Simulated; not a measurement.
# C₃H₁₁BO: a spread of methods and bases

How do the results and run time of C₃H₁₁BO respond when the settings are drawn wide?

Computed with an electronic-structure code, Gaussian basis. Level: the settings change from run to run.

## 1. The relaxed structure

The geometry comes from an earlier relaxation with PBE0-D4 in a triple-zeta def2 set; it is a stationary point, not always the lowest conformer.

SMILES `C[B-](C)(C)[OH2+]`, 16 atoms, charge 0, spin multiplicity 1.

Atoms are counted from 1 here; the program's logs count them from 0.

Bond lengths: C1–B2 1.602 Å, C1–H6 1.096 Å, C1–H7 1.097 Å, C1–H8 1.097 Å, B2–C3 1.595 Å, B2–C4 1.596 Å, B2–O5 1.828 Å, C3–H9 1.094 Å, C3–H10 1.097 Å, C3–H11 1.096 Å, C4–H12 1.097 Å, C4–H13 1.094 Å, C4–H14 1.096 Å, O5–H15 0.964 Å, O5–H16 0.964 Å. Angles: B2–C1–H6 108.8°, B2–C1–H7 113.9°, B2–C1–H8 114.0°, H6–C1–H7 105.8°, H6–C1–H8 105.8°, H7–C1–H8 107.9°, C1–B2–C3 116.3°, C1–B2–C4 116.3°, C1–B2–O5 101.9°, C3–B2–C4 117.0°, C3–B2–O5 100.5°, C4–B2–O5 100.3°, B2–C3–H9 113.2°, B2–C3–H10 113.9°, B2–C3–H11 108.9°, H9–C3–H10 108.0°, H9–C3–H11 106.7°, H10–C3–H11 105.8° and more.

## 2. r2SCAN50/cc-pVDZ

Options: atoms shaken by 0.08 Å, density fitting with def2-universal-jkfit, a point charge of 0.50 e beside it, relativity set to none.

in.yaml reads:

```yaml
crystal:
  periodic: [false, false, false]
  atoms:
    - {symbol: C, position_ang: [-1.074866, 0.269574, -1.053332]}
    - {symbol: B, position_ang: [0.206507, -0.109130, 0.085764]}
    - {symbol: C, position_ang: [1.365649, 0.745244, -0.237189]}
    - {symbol: C, position_ang: [0.348114, -1.546636, 0.239228]}
    - {symbol: O, position_ang: [-0.610804, 0.572921, 1.659850]}
    - {symbol: H, position_ang: [-0.858090, -0.088501, -1.988557]}
    - {symbol: H, position_ang: [-1.202870, 1.388166, -1.006947]}
    - {symbol: H, position_ang: [-1.995048, -0.279717, -0.647131]}
    - {symbol: H, position_ang: [2.082895, 0.713852, 0.522573]}
    - {symbol: H, position_ang: [1.193879, 2.039122, -0.305895]}
    - {symbol: H, position_ang: [1.779540, 0.526017, -1.130194]}
    - {symbol: H, position_ang: [-0.628915, -2.225010, 0.601116]}
    - {symbol: H, position_ang: [1.111390, -1.822506, 1.197543]}
    - {symbol: H, position_ang: [0.733755, -1.994708, -0.692269]}
    - {symbol: H, position_ang: [-1.361754, 0.065470, 1.692745]}
    - {symbol: H, position_ang: [-0.882243, 1.545125, 1.445522]}
basis:
  gaussian: {orbitals: cc-pVDZ, fitting: {mean_field: def2-universal-jkfit}, point_charges: [{charge: 0.50, position_ang: [5.829, -0.518, 0.480]}]}
hamiltonian: {xc: {name: r2SCAN50}, pseudopotentials: {relativity: none}}
output: {forces: true}
```

Run with:

```
dft run in.yaml --threads 4 --pin off --events-out ev --progress --plain --max-ram 10444MiB
```

The program printed, shortened:

```text
Functional definition: r2SCAN50
  name "r2SCAN50"
  cite "Bursch, Neugebauer, Ehlert & Grimme, J. Chem. Phys. 156, 134105 (2022) doi:10.1063/5.0086040"
  cite "Furness, Kaplan, Ning, Perdew & Sun, J. Phys. Chem. Lett. 11, 8208 (2020) doi:10.1021/acs.jpclett.0c02405"
  cite "Furness, Kaplan, Ning, Perdew & Sun, J. Phys. Chem. Lett. 11, 9248 (2020) doi:10.1021/acs.jpclett.0c03077"
  parent r2scan
[...]
575 factors; integrals over basis functions are off by at most 3.2e-1 eV
[...]
mean field -6007.72495053 eV, -220.7798197496 hartree, gradient 8.4e-6 eV, S^2 0.000000; 0 other end points of the search recorded, 0 dependent functions left out
[...]
reference -6007.72495670 eV, -220.7798199764 hartree; 21, 21 occupied and 104, 104 virtual orbitals, 575 factors
Total energy: -6007.72495670 eV, -220.7798199764 hartree
Atom 0 at    -1.074866     0.269574    -1.053332 Å, force    -0.485075     0.603296     5.729962 eV/Å
Atom 1 at     0.206507    -0.109130     0.085764 Å, force    -5.388888     3.019987    -3.003042 eV/Å
Atom 2 at     1.365649     0.745244    -0.237189 Å, force    -0.129035     6.886908     2.439744 eV/Å
Atom 3 at     0.348114    -1.546636     0.239228 Å, force     0.193629    -6.601349     5.111322 eV/Å
Atom 4 at    -0.610804     0.572921     1.659850 Å, force     2.781672     4.395559    -1.264039 eV/Å
Atom 5 at    -0.858090    -0.088501    -1.988557 Å, force     0.577920    -0.759019    -2.687589 eV/Å
Atom 6 at    -1.202870     1.388166    -1.006947 Å, force    -0.241405    -1.115612    -0.500874 eV/Å
Atom 7 at    -1.995048    -0.279717    -0.647131 Å, force     0.858128     0.980256    -0.891419 eV/Å
Atom 8 at     2.082895     0.713852     0.522573 Å, force     1.868321    -0.247843     1.273350 eV/Å
Atom 9 at     1.193879     2.039122    -0.305895 Å, force     0.044903    -3.970634     0.098188 eV/Å
Atom 10 at     1.779540     0.526017    -1.130194 Å, force     1.530722    -0.984833    -3.308622 eV/Å
Atom 11 at    -0.628915    -2.225010     0.601116 Å, force     2.409919     2.043673    -1.357557 eV/Å
Atom 12 at     1.111390    -1.822506     1.197543 Å, force    -1.612969     0.546059    -2.841329 eV/Å
Atom 13 at     0.733755    -1.994708    -0.692269 Å, force    -0.055665     0.012449     0.468749 eV/Å
Atom 14 at    -1.361754     0.065470     1.692745 Å, force    -2.955403    -1.546732     0.126893 eV/Å
Atom 15 at    -0.882243     1.545125     1.445522 Å, force     0.638727    -3.265017     0.611045 eV/Å
Dipole moment:    -0.469450     0.245042     0.384971 e Å
```

It took 2.6 s on 4 threads of Arm Neoverse V1, shared host.

Largest force 8.351 eV/Å, dipole 3.14 D.

## 3. B97/aug-cc-pVTZ

in.yaml reads:

```yaml
crystal:
  periodic: [false, false, false]
  atoms:
    - {symbol: C, position_ang: [-1.163014, 0.280974, -0.999889]}
    - {symbol: B, position_ang: [0.084903, -0.045316, -0.050055]}
    - {symbol: C, position_ang: [1.376009, 0.872292, -0.239343]}
    - {symbol: C, position_ang: [0.333947, -1.585537, 0.284837]}
    - {symbol: O, position_ang: [-0.510931, 0.549890, 1.572640]}
    - {symbol: H, position_ang: [-0.922284, -0.036582, -2.021075]}
    - {symbol: H, position_ang: [-1.403136, 1.349545, -1.068420]}
    - {symbol: H, position_ang: [-2.081658, -0.254319, -0.728748]}
    - {symbol: H, position_ang: [2.127416, 0.724573, 0.542471]}
    - {symbol: H, position_ang: [1.153582, 1.945177, -0.296249]}
    - {symbol: H, position_ang: [1.857108, 0.616229, -1.190342]}
    - {symbol: H, position_ang: [-0.574711, -2.131572, 0.568561]}
    - {symbol: H, position_ang: [1.080307, -1.740585, 1.070194]}
    - {symbol: H, position_ang: [0.714275, -2.086632, -0.612667]}
    - {symbol: H, position_ang: [-1.313965, 0.052272, 1.765944]}
    - {symbol: H, position_ang: [-0.780848, 1.466990, 1.446442]}
basis:
  gaussian: {orbitals: aug-cc-pVTZ}
hamiltonian: {xc: {name: B97}}
output: {forces: true}
```

Same command.

The program printed:

```text
Functional definition: B97
  name "B97"
  cite "Becke, J. Chem. Phys. 107, 8554 (1997) doi:10.1063/1.475007"
  parameter cx = 0.1943
  parameter cx0 = 0.8094
  parameter cx1 = 0.5073
  parameter cx2 = 0.7481
  parameter css0 = 0.1737
  parameter css1 = 2.3487
  parameter css2 = -2.4868
  parameter cos0 = 0.9454
  parameter cos1 = 0.7471
  parameter cos2 = -4.5961
  exchange = spin_sum(e_x_unif_s*poly(b97_u_x, cx0, cx1, cx2)) + cx*exact_x
  correlation = spin_sum(e_c_pw_same_spin*poly(b97_u_same, css0, css1, css2))
      + integral(e_c_pw_opposite_spin*poly(b97_u_opposite, cos0, cos1, cos2))
1749 factors; their error is unknown
mean field evaluation 1: about -5994.2871 eV, gradient 9.7e1 eV
mean field evaluation 2: about -5953.0750 eV, gradient 1.5e2 eV
mean field evaluation 4: about -6014.8730 eV, gradient 7.9e0 eV
mean field evaluation 8: about -6015.0293 eV, gradient 7.6e-2 eV
mean field evaluation 16: about -6014.9928 eV, gradient 4.5e-4 eV
mean field -6014.99282222 eV, -221.0469091081 hartree, gradient 3.4e-5 eV, S^2 0.000000; 0 other end points of the search recorded, 0 dependent functions left out
the calculation of the forces begins
reference -6014.99286970 eV, -221.0469108529 hartree; 21, 21 occupied and 462, 462 virtual orbitals, 1749 factors
Total energy: -6014.99286970 eV, -221.0469108529 hartree
Atom 0 at    -1.163014     0.280974    -0.999889 Å, force    -0.106528     0.022007    -0.106643 eV/Å
Atom 1 at     0.084903    -0.045316    -0.050055 Å, force     0.028229    -0.027416    -0.066760 eV/Å
Atom 2 at     1.376009     0.872292    -0.239343 Å, force     0.129239     0.078889    -0.028585 eV/Å
Atom 3 at     0.333947    -1.585537     0.284837 Å, force     0.034218    -0.148877     0.019491 eV/Å
Atom 4 at    -0.510931     0.549890     1.572640 Å, force    -0.038795     0.051610     0.161824 eV/Å
Atom 5 at    -0.922284    -0.036582    -2.021075 Å, force    -0.006476    -0.007131    -0.047147 eV/Å
Atom 6 at    -1.403136     1.349545    -1.068420 Å, force    -0.024598     0.035403    -0.009330 eV/Å
Atom 7 at    -2.081658    -0.254319    -0.728748 Å, force    -0.042897    -0.008268    -0.000493 eV/Å
Atom 8 at     2.127416     0.724573     0.542471 Å, force     0.040602     0.009987     0.018742 eV/Å
Atom 9 at     1.153582     1.945177    -0.296249 Å, force     0.007787     0.045138     0.001326 eV/Å
Atom 10 at     1.857108     0.616229    -1.190342 Å, force     0.032407     0.001998    -0.033219 eV/Å
Atom 11 at    -0.574711    -2.131572     0.568561 Å, force    -0.025598    -0.033580     0.018136 eV/Å
Atom 12 at     1.080307    -1.740585     1.070194 Å, force     0.024318    -0.027497     0.026719 eV/Å
Atom 13 at     0.714275    -2.086632    -0.612667 Å, force     0.016684    -0.035321    -0.025573 eV/Å
Atom 14 at    -1.313965     0.052272     1.765944 Å, force    -0.035234     0.021309     0.035716 eV/Å
Atom 15 at    -0.780848     1.466990     1.446442 Å, force    -0.033357     0.021749     0.035796 eV/Å
Dipole moment:    -0.457783     0.265857     0.411000 e Å
```

Run time: 26 s. Hardware: 4 threads of Arm Neoverse V1, shared host; peak memory 2.7 GiB.

Largest force 0.174 eV/Å, dipole 3.22 D.

## 4. revPBE/def2-TZVPP

Set apart from the defaults: atoms shaken by 0.15 Å, a point charge of 0.50 e beside it, D4 dispersion.

in.yaml reads:

```yaml
crystal:
  periodic: [false, false, false]
  atoms:
    - {symbol: C, position_ang: [-0.842039, 0.446849, -0.971976]}
    - {symbol: B, position_ang: [0.091837, -0.328547, -0.167551]}
    - {symbol: C, position_ang: [1.400433, 0.676781, -0.120436]}
    - {symbol: C, position_ang: [0.368123, -1.656356, 0.306451]}
    - {symbol: O, position_ang: [-0.224612, 0.316366, 1.617116]}
    - {symbol: H, position_ang: [-0.861914, -0.174920, -2.045513]}
    - {symbol: H, position_ang: [-1.220972, 1.579905, -1.146080]}
    - {symbol: H, position_ang: [-2.362800, -0.524904, -0.531571]}
    - {symbol: H, position_ang: [2.277293, 0.418767, 0.184109]}
    - {symbol: H, position_ang: [1.241321, 2.047363, -0.287592]}
    - {symbol: H, position_ang: [1.845638, 0.607327, -1.220333]}
    - {symbol: H, position_ang: [-0.646306, -1.957678, 0.384356]}
    - {symbol: H, position_ang: [1.151589, -1.834522, 0.945521]}
    - {symbol: H, position_ang: [0.909184, -2.235351, -0.565046]}
    - {symbol: H, position_ang: [-1.249866, 0.133903, 1.738824]}
    - {symbol: H, position_ang: [-0.847975, 1.517628, 1.635442]}
basis:
  gaussian: {orbitals: def2-TZVPP, point_charges: [{charge: 0.50, position_ang: [6.802, 0.824, -0.929]}]}
hamiltonian: {xc: {name: revPBE}, dispersion: d4}
```

Same command.

The program printed:

```text
Functional definition: revPBE
  name "revPBE"
  cite "Zhang & Yang, Phys. Rev. Lett. 80, 890 (1998) doi:10.1103/PhysRevLett.80.890"
  cite "Perdew, Burke & Ernzerhof, Phys. Rev. Lett. 77, 3865 (1996) doi:10.1103/PhysRevLett.77.3865"
  parameter kappa = 1.245
  parameter beta = 0.06672455060314922
  exchange = pbe_x(kappa = kappa, mu = beta*pi^2/3)
  correlation = pbe_c(beta = beta)
1509 factors; their error is unknown
mean field evaluation 1: about -5972.3063 eV, gradient 1.2e2 eV
mean field evaluation 2: about -5762.4137 eV, gradient 2.7e2 eV
mean field evaluation 4: about -6002.7531 eV, gradient 3.9e1 eV
mean field evaluation 8: about -6006.2084 eV, gradient 4.2e-1 eV
mean field evaluation 16: about -6006.1823 eV, gradient 3.4e-3 eV
mean field -6006.18234852 eV, -220.7231301715 hartree, gradient 8.5e-5 eV, S^2 0.000000; 0 other end points of the search recorded, 0 dependent functions left out
reference -6006.18240642 eV, -220.7231322994 hartree; 21, 21 occupied and 288, 288 virtual orbitals, 1509 factors
Total energy: -6007.30664965 eV, -220.7644474759 hartree
```

It took 3.2 s on 4 threads of Arm Neoverse V1, shared host; peak memory 0.41 GiB.

## 5. MP2/aug-pcseg-2

Set apart from the defaults: density fitting with cc-pVTZ-jkfit, finite nuclei, high accuracy.

in.yaml reads:

```yaml
crystal:
  periodic: [false, false, false]
  atoms:
    - {symbol: C, position_ang: [-1.163014, 0.280974, -0.999889]}
    - {symbol: B, position_ang: [0.084903, -0.045316, -0.050055]}
    - {symbol: C, position_ang: [1.376009, 0.872292, -0.239343]}
    - {symbol: C, position_ang: [0.333947, -1.585537, 0.284837]}
    - {symbol: O, position_ang: [-0.510931, 0.549890, 1.572640]}
    - {symbol: H, position_ang: [-0.922284, -0.036582, -2.021075]}
    - {symbol: H, position_ang: [-1.403136, 1.349545, -1.068420]}
    - {symbol: H, position_ang: [-2.081658, -0.254319, -0.728748]}
    - {symbol: H, position_ang: [2.127416, 0.724573, 0.542471]}
    - {symbol: H, position_ang: [1.153582, 1.945177, -0.296249]}
    - {symbol: H, position_ang: [1.857108, 0.616229, -1.190342]}
    - {symbol: H, position_ang: [-0.574711, -2.131572, 0.568561]}
    - {symbol: H, position_ang: [1.080307, -1.740585, 1.070194]}
    - {symbol: H, position_ang: [0.714275, -2.086632, -0.612667]}
    - {symbol: H, position_ang: [-1.313965, 0.052272, 1.765944]}
    - {symbol: H, position_ang: [-0.780848, 1.466990, 1.446442]}
basis:
  gaussian: {orbitals: aug-pcseg-2, fitting: {mean_field: cc-pVTZ-jkfit}, nuclear_model: gaussian}
hamiltonian: {xc: {name: HF}}
correlation: {method: mp2}
accuracy: high
output: {forces: true}
```

The command is unchanged.

The program printed, shortened:

```text
Functional definition: HF
  name "HF"
  cite "Fock, Z. Phys. 61, 126 (1930) doi:10.1007/BF01340294"
  parent pbe
[...]
725 factors; integrals over basis functions are off by at most 7.9e-1 eV
[...]
mean field -5976.83636330 eV, -219.6446851060 hartree, gradient 3.0e-8 eV, S^2 0.000000; 0 other end points of the search recorded, 0 dependent functions left out
5 core orbitals not correlated: weight in the atoms' cores, before any rotation towards them, 1.000 or more for the frozen orbitals, at most 0.000 for the correlated occupied ones
reference -5976.83636330 eV, -219.6446851060 hartree; 16, 16 occupied and 462, 462 virtual orbitals, 725 factors
second order -24.91882997 eV of doubles, -0.00000000 eV of singles
[...]
Total energy: -6001.75519327 eV, -220.5604352167 hartree
Atom 0 at    -1.163014     0.280974    -0.999889 Å, force    -0.129482     0.028159    -0.124164 eV/Å
[...]
Atom 6 at    -1.403136     1.349545    -1.068420 Å, force     0.033862    -0.147939     0.023927 eV/Å
Atom 7 at    -2.081658    -0.254319    -0.728748 Å, force     0.129936     0.079112    -0.023985 eV/Å
Atom 8 at     2.127416     0.724573     0.542471 Å, force    -0.104584     0.020031    -0.101649 eV/Å
Atom 9 at     1.153582     1.945177    -0.296249 Å, force     0.020650    -0.149459     0.019215 eV/Å
Atom 10 at     1.857108     0.616229    -1.190342 Å, force    -0.068671     0.024546     0.120379 eV/Å
Atom 11 at    -0.574711    -2.131572     0.568561 Å, force     0.121474     0.087202    -0.030875 eV/Å
Atom 12 at     1.080307    -1.740585     1.070194 Å, force    -0.102534     0.024808    -0.102564 eV/Å
Atom 13 at     0.714275    -2.086632    -0.612667 Å, force    -0.048084     0.073603     0.109049 eV/Å
Atom 14 at    -1.313965     0.052272     1.765944 Å, force    -0.031396     0.053612     0.014725 eV/Å
Atom 15 at    -0.780848     1.466990     1.446442 Å, force    -0.053910    -0.010601     0.029701 eV/Å
Dipole moment:    -0.462353     0.267186     0.409038 e Å
```

Run time: 20 s. Hardware: 4 threads of Arm Neoverse V1, shared host; peak memory 1.4 GiB.

Largest force 0.182 eV/Å, dipole 3.23 D.

## 6. rPW86-PBE/def2-TZVP

Options: charge +1, multiplicity 2, finite nuclei, rVV10 dispersion, relativity set to none.

Edit in.yaml of step 5 so:

```diff
@@ -20,6 +20,6 @@
 basis:
-  gaussian: {orbitals: aug-pcseg-2, fitting: {mean_field: cc-pVTZ-jkfit}, nuclear_model: gaussian}
-hamiltonian: {xc: {name: HF}}
-correlation: {method: mp2}
-accuracy: high
+  gaussian: {orbitals: def2-TZVP, nuclear_model: gaussian}
+total_charge: 1
+magnetization: {spin_polarized: true, initial_magnetization: 1}
+hamiltonian: {xc: {name: rPW86-PBE}, dispersion: rvv10, pseudopotentials: {relativity: none}}
 output: {forces: true}
```

Launched as before.

The program printed, shortened:

```text
Functional definition: rPW86-PBE+rVV10
  name "rPW86-PBE+rVV10"
  cite "Murray, Lee & Langreth, J. Chem. Theory Comput. 5, 2754 (2009) doi:10.1021/ct900365q"
  cite "Perdew, Burke & Ernzerhof, Phys. Rev. Lett. 77, 3865 (1996) doi:10.1103/PhysRevLett.77.3865"
  cite "Vydrov & Van Voorhis, J. Chem. Phys. 133, 244103 (2010) doi:10.1063/1.3521275"
  cite "Sabatini, Gorni & de Gironcoli, Phys. Rev. B 87, 041108(R) (2013) doi:10.1103/PhysRevB.87.041108"
  parent "pbe"
[...]
1344 factors; their error is unknown
[...]
mean field -6016.70034818 eV, -221.1096595295 hartree, gradient 6.9e-6 eV, S^2 0.752021; 6 other end points of the search recorded, 0 dependent functions left out
[...]
reference -6016.70046334 eV, -221.1096637618 hartree; 21, 20 occupied and 200, 201 virtual orbitals, 1344 factors
Total energy: -6016.70046334 eV, -221.1096637618 hartree
[...]
Atom 6 at    -1.403136     1.349545    -1.068420 Å, force     0.452211     0.150262     0.384752 eV/Å
Atom 7 at    -2.081658    -0.254319    -0.728748 Å, force     0.279090    -0.281427     0.493059 eV/Å
Atom 8 at     2.127416     0.724573     0.542471 Å, force    -0.262131    -0.310741     0.703163 eV/Å
Atom 9 at     1.153582     1.945177    -0.296249 Å, force     0.272403     0.140713     0.011214 eV/Å
Atom 10 at     1.857108     0.616229    -1.190342 Å, force    -0.160331    -0.055851    -0.222933 eV/Å
Atom 11 at    -0.574711    -2.131572     0.568561 Å, force     0.097687    -0.281185     0.106254 eV/Å
Atom 12 at     1.080307    -1.740585     1.070194 Å, force     0.129667     0.588844     0.504583 eV/Å
Atom 13 at     0.714275    -2.086632    -0.612667 Å, force    -0.101398     0.051939    -0.239690 eV/Å
Atom 14 at    -1.313965     0.052272     1.765944 Å, force    -0.578285    -0.375403     0.474601 eV/Å
Atom 15 at    -0.780848     1.466990     1.446442 Å, force    -0.131802     0.803187     0.216421 eV/Å
Dipole moment:    -0.444354     0.199757     0.090943 e Å
```

Run time: 39 s. Hardware: 4 threads of Arm Neoverse V1, shared host; peak memory 0.85 GiB.

Largest force 4.572 eV/Å, ⟨S²⟩ 0.752.

## 7. wB97X-V/def2-TZVP

Edit in.yaml of step 6 so:

```diff
@@ -20,6 +20,4 @@
 basis:
-  gaussian: {orbitals: def2-TZVP, nuclear_model: gaussian}
-total_charge: 1
-magnetization: {spin_polarized: true, initial_magnetization: 1}
-hamiltonian: {xc: {name: rPW86-PBE}, dispersion: rvv10, pseudopotentials: {relativity: none}}
+  gaussian: {orbitals: def2-TZVP}
+hamiltonian: {xc: {name: wB97X-V}}
 output: {forces: true}
```

Launched as before.

The program printed, shortened:

```text
Functional definition: wB97X-V
  name "wB97X-V"
  cite "Mardirossian & Head-Gordon, Phys. Chem. Chem. Phys. 16, 9904 (2014) doi:10.1039/C3CP54374A"
  cite "Becke, J. Chem. Phys. 107, 8554 (1997) doi:10.1063/1.475007"
  cite "Vydrov & Van Voorhis, J. Chem. Phys. 133, 244103 (2010) doi:10.1063/1.3521275"
[...]
      + integral(e_c_pw_opposite_spin*poly(b97_u_opposite, cos0, cos1)) + vv10(b, c)
1344 factors; their error is unknown
421 factors; integrals over basis functions are off by at most 8.8e-6 eV
[...]
mean field -6015.15813216 eV, -221.0529841363 hartree, gradient 2.6e-5 eV, S^2 0.000000; 0 other end points of the search recorded, 0 dependent functions left out
[...]
reference -6015.15813000 eV, -221.0529840568 hartree; 21, 21 occupied and 200, 200 virtual orbitals, 1344 factors
Total energy: -6015.15813000 eV, -221.0529840568 hartree
[...]
Atom 6 at    -1.403136     1.349545    -1.068420 Å, force    -0.010042     0.056821     0.006303 eV/Å
Atom 7 at    -2.081658    -0.254319    -0.728748 Å, force    -0.045688    -0.026729     0.024230 eV/Å
Atom 8 at     2.127416     0.724573     0.542471 Å, force     0.033829    -0.009632     0.046557 eV/Å
Atom 9 at     1.153582     1.945177    -0.296249 Å, force    -0.020167     0.056230     0.005215 eV/Å
Atom 10 at     1.857108     0.616229    -1.190342 Å, force     0.022572    -0.016925    -0.049789 eV/Å
Atom 11 at    -0.574711    -2.131572     0.568561 Å, force    -0.052137    -0.020021     0.021297 eV/Å
Atom 12 at     1.080307    -1.740585     1.070194 Å, force     0.037184    -0.000763     0.045091 eV/Å
Atom 13 at     0.714275    -2.086632    -0.612667 Å, force     0.020632    -0.021891    -0.048398 eV/Å
Atom 14 at    -1.313965     0.052272     1.765944 Å, force    -0.084618    -0.056418     0.041279 eV/Å
Atom 15 at    -0.780848     1.466990     1.446442 Å, force    -0.021811     0.107500     0.004787 eV/Å
Dipole moment:    -0.478424     0.275265     0.417574 e Å
```

Run time: 11 s. Hardware: 4 threads of Arm Neoverse V1, shared host; peak memory 0.77 GiB.

Largest force 0.130 eV/Å, dipole 3.32 D.

(Continued in part 2 of 2.)
